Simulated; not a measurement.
Program: an electronic-structure code.

The input (input.yaml):

```yaml
accuracy: low
crystal:
  lattice:
    - [-3.298566, 2.31085, 4.841484]
    - [4.210913, -2.144366, 4.841484]
    - [2.569679, 4.455216, 0.0]
  atoms:
    - { symbol: Al, position: [0.08348824, 0.92244539, 0.21183874] }
    - { symbol: Al, position: [0.42497324, 0.58107584, 0.26160323] }
    - { symbol: H, position: [0.33520416, 0.31517175, 0.61477118] }
    - { symbol: H, position: [0.46009402, 0.94892655, 0.0691529] }
    - { symbol: H, position: [1.00345672, 0.24293901, 0.11049543] }
    - { symbol: H, position: [0.02083682, 0.58285607, 0.38994304] }
    - { symbol: H, position: [0.3157335, 0.33702999, 0.99836664] }
    - { symbol: O, position: [0.08647015, 0.15593219, -0.00798214] }
    - { symbol: O, position: [0.62831524, 0.1368452, 0.88652805] }
    - { symbol: O, position: [0.87816165, 0.38210251, 0.65285675] }
    - { symbol: O, position: [0.31666089, 0.47271118, 0.94763863] }
    - { symbol: O, position: [0.45493298, 0.36062267, 0.51174135] }
    - { symbol: O, position: [0.17225161, 0.08121547, 0.47192639] }
    - { symbol: Al, position: [0.60994794, 0.47866937, 0.73513545] }
    - { symbol: Al, position: [0.95216435, 0.09752521, 0.69955719] }
    - { symbol: H, position: [0.00212442, 0.73315477, 0.82973236] }
    - { symbol: H, position: [1.02878759, 0.43455355, 0.65434861] }
    - { symbol: H, position: [0.44093699, 0.84470469, 0.60878494] }
    - { symbol: H, position: [0.66661841, 0.23195364, 1.00729485] }
    - { symbol: H, position: [0.79075655, 0.6645099, 0.06893589] }
    - { symbol: H, position: [0.71915392, 0.89467221, 0.41885779] }
    - { symbol: O, position: [0.53619309, 0.72340885, 0.52050535] }
    - { symbol: O, position: [0.12951295, 0.67735514, 0.38569143] }
    - { symbol: O, position: [0.35246905, 0.83962992, 0.11103517] }
    - { symbol: O, position: [0.82415199, 1.00491511, 0.37697523] }
    - { symbol: O, position: [0.97615101, 0.84554756, 0.92641937] }
    - { symbol: O, position: [0.6658718, 0.57223012, 0.0520613] }
total_charge: -1
basis:
  ecutwfc: 420.0
kpoints:
  mp_grid: { grid: [2, 1, 2] }
hamiltonian:
  xc: pbesol
scf:
  occupations: { method: fermi_dirac, width: 0.05 }
  lower_state_search: "off"
  max_iter: 100
md:
  timestep: 0.5
  n_steps: 25
  ensemble: nvt_langevin
  temperature: 30000.0
  initial_velocities: maxwell_boltzmann
  seed: 848544
  friction: 0.005
```

Launched with:

```bash
$ dft run input.yaml --threads 1 --pin off --max-ram 3072MiB --backend cpu --events-out ev --progress --plain --runs-dir out
```

Task: What happens when this is run, and what is wrong with the input?

Result: The starting temperature is far beyond what bonds survive. The program accepted the input, but its numbers aren't properties of this system. The run went to its last step.

```
md step     0: t =     0.00 fs  T = 28888.9 K  F+E_penalty+E_count = -9008.60163286 eV  E_kin = 100.822799 eV  (10 SCF iters)
md step     1: t =     0.50 fs  T = 29772.7 K  F+E_penalty+E_count = -9007.38771641 eV  E_kin = 103.907336 eV  (10 SCF iters)
md step     2: t =     1.00 fs  T = 28688.1 K  F+E_penalty+E_count = -9003.93969077 eV  E_kin = 100.122156 eV  (10 SCF iters)
md step     3: t =     1.50 fs  T = 27825.2 K  F+E_penalty+E_count = -9000.83749017 eV  E_kin = 97.110332 eV  (10 SCF iters)
md step     4: t =     2.00 fs  T = 27170.6 K  F+E_penalty+E_count = -8998.52264935 eV  E_kin = 94.826059 eV  (12 SCF iters)
md step     5: t =     2.50 fs  T = 25965.2 K  F+E_penalty+E_count = -8995.71208993 eV  E_kin = 90.619146 eV  (11 SCF iters)
md step     6: t =     3.00 fs  T = 25411.7 K  F+E_penalty+E_count = -8992.31314190 eV  E_kin = 88.687500 eV  (12 SCF iters)
md step     7: t =     3.50 fs  T = 24605.5 K  F+E_penalty+E_count = -8988.69783522 eV  E_kin = 85.873764 eV  (11 SCF iters)
md step     8: t =     4.00 fs  T = 23328.2 K  F+E_penalty+E_count = -8985.11601544 eV  E_kin = 81.415896 eV  (13 SCF iters)
md step     9: t =     4.50 fs  T = 21743.2 K  F+E_penalty+E_count = -8981.65439485 eV  E_kin = 75.884164 eV  (11 SCF iters)
md step    10: t =     5.00 fs  T = 21147.6 K  F+E_penalty+E_count = -8978.31277289 eV  E_kin = 73.805598 eV  (13 SCF iters)
md step    11: t =     5.50 fs  T = 19250.7 K  F+E_penalty+E_count = -8974.98952417 eV  E_kin = 67.185314 eV  (9 SCF iters)
md step    12: t =     6.00 fs  T = 18783.4 K  F+E_penalty+E_count = -8971.92767616 eV  E_kin = 65.554356 eV  (9 SCF iters)
md step    13: t =     6.50 fs  T = 18769.8 K  F+E_penalty+E_count = -8970.02749208 eV  E_kin = 65.506928 eV  (10 SCF iters)
md step    14: t =     7.00 fs  T = 18437.3 K  F+E_penalty+E_count = -8969.59963535 eV  E_kin = 64.346462 eV  (10 SCF iters)
md step    15: t =     7.50 fs  T = 19742.4 K  F+E_penalty+E_count = -8969.84816955 eV  E_kin = 68.901299 eV  (12 SCF iters)
md step    16: t =     8.00 fs  T = 20061.6 K  F+E_penalty+E_count = -8970.32205222 eV  E_kin = 70.015448 eV  (19 SCF iters)
md step    17: t =     8.50 fs  T = 20365.9 K  F+E_penalty+E_count = -8970.76511902 eV  E_kin = 71.077497 eV  (16 SCF iters)
md step    18: t =     9.00 fs  T = 20755.7 K  F+E_penalty+E_count = -8970.93045100 eV  E_kin = 72.437896 eV  (16 SCF iters)
md step    19: t =     9.50 fs  T = 21361.0 K  F+E_penalty+E_count = -8970.71711231 eV  E_kin = 74.550329 eV  (17 SCF iters)
md step    20: t =    10.00 fs  T = 20316.3 K  F+E_penalty+E_count = -8969.95218779 eV  E_kin = 70.904394 eV  (21 SCF iters)
md step    21: t =    10.50 fs  T = 20071.5 K  F+E_penalty+E_count = -8969.61325899 eV  E_kin = 70.050031 eV  (20 SCF iters)
md step    22: t =    11.00 fs  T = 20723.8 K  F+E_penalty+E_count = -8970.93817008 eV  E_kin = 72.326323 eV  (21 SCF iters)
md step    23: t =    11.50 fs  T = 20655.1 K  F+E_penalty+E_count = -8972.58584345 eV  E_kin = 72.086605 eV  (16 SCF iters)
md step    24: t =    12.00 fs  T = 20317.0 K  F+E_penalty+E_count = -8973.03802904 eV  E_kin = 70.906870 eV  (17 SCF iters)
md step    25: t =    12.50 fs  T = 20049.5 K  F+E_penalty+E_count = -8972.22097159 eV  E_kin = 69.973274 eV  (16 SCF iters)
```

The PBEsol dynamics run behind this (27 atoms in its input) took 2.3 min of wall time on one thread of Arm Neoverse V1, with a peak memory of 0.46 GiB. The host was shared, so the time is rough. The program was a development build.
